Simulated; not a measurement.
TaSiAs: relaxation of cell and atoms with PBEsol

TaSiAs:

```xyz
6
Lattice="3.4990 0.0000 0.0000 0.0000 3.4990 0.0000 0.0000 0.0000 7.8570" Properties=species:S:1:pos:R:3 pbc="T T T"
Ta    0.0000    1.7495    5.8456
Ta    1.7495    0.0000    2.0114
As    0.0000    1.7495    3.0721
As    1.7495    0.0000    4.7849
Si    1.7495    1.7495    0.0000
Si    0.0000    0.0000    0.0000
```

```json
{"Program": "unnamed code", "Task": "relaxation of cell and atoms", "Functional": "PBEsol", "Potentials or basis": "built-in PAW", "Cutoff": "420 eV (not typed: the program's choice for these potentials)", "k mesh": "6 × 6 × 3", "Occupations": "fermi-dirac, width 0.05 eV", "Spin": "no spin polarisation"}
```

```yaml
Relaxed_volume: 15.81 Å³/atom
Relaxed_cell: a = 3.480 Å, b = 3.480 Å, c = 7.832 Å, α = 90.00°, β = 90.00°, γ = 90.00°
Space_group_after_relaxing_to_0.05_Å: P4/nmm (No. 129)
Energy_gained_by_relaxing: 2.1 meV/atom
Ionic_steps: 6
Pressure_after_relaxing: 0.0 GPa
Largest_force_after_relaxing: 0.004 eV/Å
Band_gap_on_the_k_mesh: none (metal or under the smearing width)
```

Forces in eV/Å, atoms in the order of the input:
```
Ta   0.000  0.000  0.004
Ta   0.000  0.000 -0.004
As   0.000  0.000  0.000
As   0.000  0.000  0.000
Si   0.000  0.000  0.000
Si   0.000  0.000  0.000
```

Step by step:
```csv
step,energy change (eV),largest force (eV/Å),volume (Å³)
1,0.0000,0.1758,96.19
2,-0.0029,0.1900,93.95
3,-0.0113,0.0919,94.66
4,-0.0127,0.0509,94.86
5,-0.0130,0.0040,94.86
6,-0.0127,0.0040,94.86
```

Final structure:
```xyz
6
Lattice="3.4803 0.0000 0.0000 0.0000 3.4803 0.0000 0.0000 0.0000 7.8317" Properties=species:S:1:pos:R:3 pbc="T T T"
Ta    0.0000    1.7402    5.8347
Ta    1.7402    0.0000    1.9970
As    0.0000    1.7402    3.0561
As    1.7402    0.0000    4.7756
Si    1.7402    1.7402    0.0000
Si    0.0000    0.0000    0.0000
```

Levels at points of the mesh, in eV from the Fermi level:
| k point | band 28 | band 29 | band 30 | band 31 | band 32 | band 33 | band 34 | band 35 | band 36 | band 37 |
| --- | --- | --- | --- | --- | --- | --- | --- | --- | --- | --- |
| (0.00, 0.00, 0.00) | -2.30 | -2.30 | -1.09 | -0.47 | -0.47 | 0.41 | 1.10 | 1.35 | 1.35 | 1.92 |
| (0.00, -0.50, 0.00) | -2.69 | -2.28 | -2.28 | -1.34 | -1.34 | 1.33 | 1.33 | 2.70 | 2.70 | 2.89 |
| (-0.50, -0.50, 0.00) | -4.12 | -3.03 | -3.03 | -2.54 | -2.54 | 2.86 | 2.86 | 3.02 | 3.02 | 3.71 |

It took 17 s on 2 threads of Arm Neoverse V1, on a shared host, peak memory 0.42 GiB.

Caveat: the plane-wave basis is chosen anew once the cell has moved, so the energies of steps on either side of that aren't comparable; the PAW data sets come from PBE, with cores solved anew for the run's functional, which leaves a small shift of forces and pressure. The run has no spin-orbit coupling, so splittings on Ta are missing.
